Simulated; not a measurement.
A run of the program:

Contents of input.yaml:

```yaml
crystal:
  lattice:
    - [3.192974, 0.0, 0.0]
    - [0.0, 1.713426, 4.591956]
    - [0.0, -1.713426, 4.591956]
  atoms:
    - { symbol: Nb, position: [0.5, 0.861774, 0.861774] }
    - { symbol: Zr, position: [0.0, 0.148371, 0.148371] }
    - { symbol: B, position: [0.0, 0.44188, 0.44188] }
    - { symbol: B, position: [0.5, 0.547974, 0.547974] }
hamiltonian:
  xc: pbesol
  pseudopotentials: { kind: paw }
kpoints:
  mp_grid: { grid: [8, 8, 8] }
scf:
  occupations: { method: fermi_dirac, width: 0.05 }
output:
  forces: true
  stress: true
  eigenvalues: true
relax:
  f_tol: 0.01
  max_steps: 40
  cell: { stress_tol: 0.05, p_target: 5.0 }
```

Potentials or basis: built-in PAW.

Launch:

```bash
$ dft run input.yaml --threads 2 --pin off --max-ram 5632MiB --backend cpu --events-out ev --progress --plain --runs-dir out
```

Hardware: 2 threads of Arm Neoverse V1, on a shared host.

**Question.** How long does it take, and how much memory?

**Answer.** Run time: 56 s on 2 threads of Arm Neoverse V1 (shared host), peak memory 0.46 GiB. Counts: scf iterations 47, plane waves 949, k points 105, bands 20, ion steps 9.
